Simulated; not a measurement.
**BCl₂F: functionals against CCSD(T) at one geometry**

Aim: energy, forces and dipole at a structure displaced at random from a GFN2-xTB minimum, from CCSD(T) and from density functionals.

Method: single points in def2-TZVPP; program: unnamed code, Gaussian basis.

Correlated methods freeze the cores.

## Step 1: The starting structure

SMILES `FB(Cl)Cl`, 4 atoms, charge 0, spin multiplicity 1.

Atoms are counted from 1 here; the program's logs count them from 0.

Bond lengths: F1–B2 1.320 Å, B2–Cl3 1.686 Å, B2–Cl4 1.730 Å. Angles: F1–B2–Cl3 118.9°, F1–B2–Cl4 118.0°, Cl3–B2–Cl4 123.1°.

As a file:

```xyz
4
BCl2F
F     0.1369   -1.1724   -0.7794
B     0.0115   -0.0733   -0.0593
Cl   -1.5062    0.3305    0.5537
Cl    1.4350    0.8586    0.2537
```

## Step 2: CCSD(T)/def2-TZVPP

Input file run/in.yaml:

```yaml
crystal:
  periodic: [false, false, false]
  atoms:
    - {symbol: F, position_ang: [0.136900, -1.172400, -0.779400]}
    - {symbol: B, position_ang: [0.011500, -0.073300, -0.059300]}
    - {symbol: Cl, position_ang: [-1.506200, 0.330500, 0.553700]}
    - {symbol: Cl, position_ang: [1.435000, 0.858600, 0.253700]}
basis:
  gaussian: {orbitals: def2-TZVPP}
correlation: {method: ccsd_t}
output: {forces: true}
```

The command line of these runs was not kept.

Log:

```text
Functional definition: HF
  name "HF"
  cite "Fock, Z. Phys. 61, 126 (1930) doi:10.1007/BF01340294"
  parent pbe
  exchange = exact_x
  correlation = 0
909 factors; integrals over basis functions are off by at most 7.3e-4 eV
mean field evaluation 1: about -28389.1205 eV, gradient 2.8e1 eV
mean field evaluation 2: about -28389.2738 eV, gradient 2.8e1 eV
mean field evaluation 4: about -28390.8825 eV, gradient 2.2e0 eV
mean field evaluation 8: about -28390.9074 eV, gradient 2.2e-1 eV
mean field evaluation 16: about -28389.1211 eV, gradient 2.8e1 eV
mean field -28390.90760603 eV, -1043.3466104734 hartree, gradient 1.2e-6 eV, S^2 0.000000; 0 other end points of the search recorded, 0 dependent functions left out
12 core orbitals not correlated: weight in the atoms' cores, before any rotation towards them, 1.000 or more for the frozen orbitals, at most 0.000 for the correlated occupied ones
reference -28390.90760603 eV, -1043.3466104734 hartree; 12, 12 occupied and 122, 122 virtual orbitals, 909 factors
second order -19.53585163 eV of doubles, -0.00000000 eV of singles
cycle   1  -19.90993845 eV  change   -3.7e-1 eV  update   8.8e-2
cycle   2  -20.29689996 eV  change   -3.9e-1 eV  update   2.5e-2
cycle   3  -20.38825617 eV  change   -9.1e-2 eV  update   1.3e-2
cycle   4  -20.37835243 eV  change    9.9e-3 eV  update   3.2e-3
cycle   5  -20.37565053 eV  change    2.7e-3 eV  update   1.3e-3
cycle   6  -20.37618046 eV  change   -5.3e-4 eV  update   3.8e-4
cycle   7  -20.37598268 eV  change    2.0e-4 eV  update   9.5e-5
cycle   8  -20.37597561 eV  change    7.1e-6 eV  update   2.1e-5
cycle   9  -20.37598614 eV  change   -1.1e-5 eV  update   6.6e-6
perturbative correction -0.80166246 eV, -0.0294605521 hartree
the calculation of the forces begins
working
Total energy: -28412.08525464 eV, -1044.1248747050 hartree
Atom 0 at     0.136900    -1.172400    -0.779400 Å, force     0.023290    -0.027522    -0.102862 eV/Å
Atom 1 at     0.011500    -0.073300    -0.059300 Å, force     1.065745    -0.763737    -0.543278 eV/Å
Atom 2 at    -1.506200     0.330500     0.553700 Å, force    -1.458261     0.473707     0.578675 eV/Å
Atom 3 at     1.435000     0.858600     0.253700 Å, force     0.369226     0.317552     0.067465 eV/Å
Dipole moment:    -0.053504     0.081206     0.055911 e Å
```

Run time: 76 s. Hardware: 4 threads, shared host; peak memory 1.5 GiB.

## Step 3: PBE0-D4/def2-TZVPP

Edit run/in.yaml of step 2 so:

```diff
@@ -9,3 +9,3 @@
   gaussian: {orbitals: def2-TZVPP}
-correlation: {method: ccsd_t}
-output: {forces: true}
+hamiltonian: {xc: pbe0, dispersion: d4}
+output: {forces: true, orbitals: {seedname: orbitals}}
```

The log in run was not kept; the run's report gives a total energy of -28432.842714 eV.

Run time: 1.5 s. Hardware: 4 threads, shared host; peak memory 0.29 GiB.

## Step 4: wB97M-V/def2-TZVPP

Edit run/in.yaml of step 3 so:

```diff
@@ -9,3 +9,3 @@
   gaussian: {orbitals: def2-TZVPP}
-hamiltonian: {xc: pbe0, dispersion: d4}
-output: {forces: true, orbitals: {seedname: orbitals}}
+hamiltonian: {xc: {name: wB97M-V}}
+output: {forces: true}
```

Log:

```text
Functional definition: wB97M-V
  name "wB97M-V"
  cite "Mardirossian & Head-Gordon, J. Chem. Phys. 144, 214110 (2016) doi:10.1063/1.4952647"
  cite "Becke, J. Chem. Phys. 107, 8554 (1997) doi:10.1063/1.475007"
  cite "Vydrov & Van Voorhis, J. Chem. Phys. 133, 244103 (2010) doi:10.1063/1.3521275"
  # Of w^i u^j: cxij and so on, Table III.
  parameter omega = 0.3/bohr
  parameter cx = 0.15
  parameter cx01 = 1.007
  parameter cx10 = 0.259
  parameter css00 = 0.443
  parameter css04 = -1.437
  parameter css10 = -4.535
  parameter css20 = -3.390
  parameter css43 = 4.278
  parameter cos00 = 1.000
  parameter cos10 = 1.358
  parameter cos20 = 2.924
  parameter cos21 = -8.812
  parameter cos60 = -1.390
  parameter cos61 = 9.142
  parameter b = 6.0
  parameter c = 0.01
  gx(w, u) = 1 - cx + cx01*u + cx10*w
  gss(w, u) = css00 + css04*u^4 + css10*w + css20*w^2 + css43*w^4*u^3
  gos(w, u) = cos00 + cos10*w + (cos20 + cos21*u)*w^2 + (cos60 + cos61*u)*w^6
  exchange = spin_sum(e_x_unif_sr(omega)*gx(b97_w, b97_u_x)) + cx*exact_x_sr(omega) + exact_x_lr(omega)
  correlation = spin_sum(e_c_pw_mod_same_spin*gss(b97_w, b97_u_same))
      + integral(e_c_pw_mod_opposite_spin*gos(b97_w_opposite, b97_u_opposite)) + vv10(b, c)
945 factors; their error is unknown
152 factors; integrals over basis functions are off by at most 4.3e-5 eV
mean field evaluation 1: about -28440.9488 eV, gradient 3.0e1 eV
mean field evaluation 2: about -28440.9642 eV, gradient 3.4e1 eV
mean field evaluation 4: about -28442.4545 eV, gradient 1.1e0 eV
mean field evaluation 8: about -28442.4999 eV, gradient 2.3e-2 eV
mean field -28442.49989284 eV, -1045.2425920432 hartree, gradient 2.8e-5 eV, S^2 0.000000; 0 other end points of the search recorded, 0 dependent functions left out
the calculation of the forces begins
reference -28442.49993026 eV, -1045.2425934182 hartree; 24, 24 occupied and 122, 122 virtual orbitals, 945 factors
Total energy: -28442.49993026 eV, -1045.2425934182 hartree
Atom 0 at     0.136900    -1.172400    -0.779400 Å, force     0.022702    -0.019549    -0.093844 eV/Å
Atom 1 at     0.011500    -0.073300    -0.059300 Å, force     1.033052    -0.730804    -0.523545 eV/Å
Atom 2 at    -1.506200     0.330500     0.553700 Å, force    -1.388626     0.455988     0.554356 eV/Å
Atom 3 at     1.435000     0.858600     0.253700 Å, force     0.332872     0.294365     0.063033 eV/Å
Dipole moment:    -0.053810     0.076111     0.052767 e Å
```

It took 4.1 s on 4 threads, shared host; peak memory 0.36 GiB.

## Step 5: r2SCAN-D4/def2-TZVPP

Edit run/in.yaml of step 4 so:

```diff
@@ -9,3 +9,3 @@
   gaussian: {orbitals: def2-TZVPP}
-hamiltonian: {xc: {name: wB97M-V}}
+hamiltonian: {xc: r2scan, dispersion: d4}
 output: {forces: true}
```

The log in run was not kept; the run's report gives a total energy of -28441.372089 eV.

Wall time 2.3 s (4 threads, shared host); peak memory 0.18 GiB.

## Step 6: PBE-D4/def2-TZVPP

Edit run/in.yaml of step 5 so:

```diff
@@ -9,3 +9,3 @@
   gaussian: {orbitals: def2-TZVPP}
-hamiltonian: {xc: r2scan, dispersion: d4}
+hamiltonian: {xc: pbe, dispersion: d4}
 output: {forces: true}
```

The log in run was not kept; the run's report gives a total energy of -28430.737186 eV.

Wall time 1 s (4 threads, shared host); peak memory 0.16 GiB.

## Step 7: HSE06-D4/def2-TZVPP

Edit run/in.yaml of step 6 so:

```diff
@@ -9,3 +9,3 @@
   gaussian: {orbitals: def2-TZVPP}
-hamiltonian: {xc: pbe, dispersion: d4}
+hamiltonian: {xc: hse06, dispersion: d4}
 output: {forces: true}
```

The log in run was not kept; the run's report gives a total energy of -28432.271377 eV.

Wall time 1.8 s (4 threads, shared host); peak memory 0.3 GiB.

## Step 8: r2SCAN0-D4/def2-TZVPP

Edit run/in.yaml of step 7 so:

```diff
@@ -9,3 +9,3 @@
   gaussian: {orbitals: def2-TZVPP}
-hamiltonian: {xc: hse06, dispersion: d4}
+hamiltonian: {xc: {name: r2SCAN0}, dispersion: d4}
 output: {forces: true}
```

The log in run was not kept; the run's report gives a total energy of -28440.801116 eV.

Wall time 2.7 s (4 threads, shared host); peak memory 0.31 GiB.

## Step 9: Side by side

| method | RMS force component (eV/Å) | RMS error against CCSD(T) (eV/Å) | angle to CCSD(T) forces (°) | dipole (D) |
| --- | --- | --- | --- | --- |
| CCSD(T) | 0.642 | reference | reference | 0.54 |
| PBE0-D4 | 0.593 | 0.103 | 8.4 | 0.52 |
| wB97M-V | 0.614 | 0.029 | 0.8 | 0.51 |
| r2SCAN-D4 | 0.605 | 0.039 | 1.1 | 0.48 |
| PBE-D4 | 0.647 | 0.179 | 16.0 | 0.47 |
| HSE06-D4 | 0.596 | 0.101 | 8.4 | 0.52 |
| r2SCAN0-D4 | 0.615 | 0.200 | 18.2 | 0.53 |

Energy less the free neutral atoms in their ground states at the same level (atoms from separate runs):

Differences are taken before rounding.

| method | rung | energy less atoms (eV) | from CCSD(T) (eV) |
| --- | --- | --- | --- |
| PBE-D4 | GGA | -16.715 | -1.133 |
| r2SCAN-D4 | meta-GGA | -16.406 | -0.824 |
| PBE0-D4 | hybrid | -16.283 | -0.701 |
| r2SCAN0-D4 | hybrid | -15.988 | -0.406 |
| HSE06-D4 | screened hybrid | -16.300 | -0.718 |
| wB97M-V | range-separated hybrid | -16.255 | -0.673 |
| Hartree-Fock | wavefunction | -12.212 | +3.370 |
| MP2 | wavefunction | -16.558 | -0.977 |
| CCSD | wavefunction | -15.223 | +0.359 |
| CCSD(T) | wavefunction | -15.582 | 0 |

Cost and force error (times from a shared host):

| method | time | RMS force error (eV/Å) |
| --- | --- | --- |
| CCSD(T) | 76 s | 0 |
| PBE0-D4 | 1.5 s | 0.103 |
| wB97M-V | 4.1 s | 0.029 |
| r2SCAN-D4 | 2.3 s | 0.039 |
| PBE-D4 | 1 s | 0.179 |
| HSE06-D4 | 1.8 s | 0.101 |
| r2SCAN0-D4 | 2.7 s | 0.200 |

## Step 10: Summary of results

```
                                  quantity                                                                                               value
energy less free atoms, CCSD(T)/def2-TZVPP                                                                                          -15.582 eV
                       RMS force component                                                                0.593 to 0.647 eV/Å over the methods
                           RMS force error  PBE0-D4 0.103, wB97M-V 0.029, r2SCAN-D4 0.039, PBE-D4 0.179, HSE06-D4 0.101, r2SCAN0-D4 0.200 eV/Å
                    HOMO and LUMO, PBE0-D4                                                                                  -9.45 and -0.94 eV
                             T1 diagnostic                                                                                               0.011
```

In words: Against CCSD(T) the functionals' energies less atoms differ by -1.133 to -0.406 eV, PBE-D4 by -1.133 eV. CCSD(T) in triple zeta still lacks some correlation energy of the bonds, so part of these gaps is its own basis error and they don't rank the functionals. For forces wB97M-V does best and r2SCAN0-D4 worst. Frozen-core CCSD(T) forces in triple zeta carry basis errors of their own, and this is one geometry, so small gaps rank nothing.
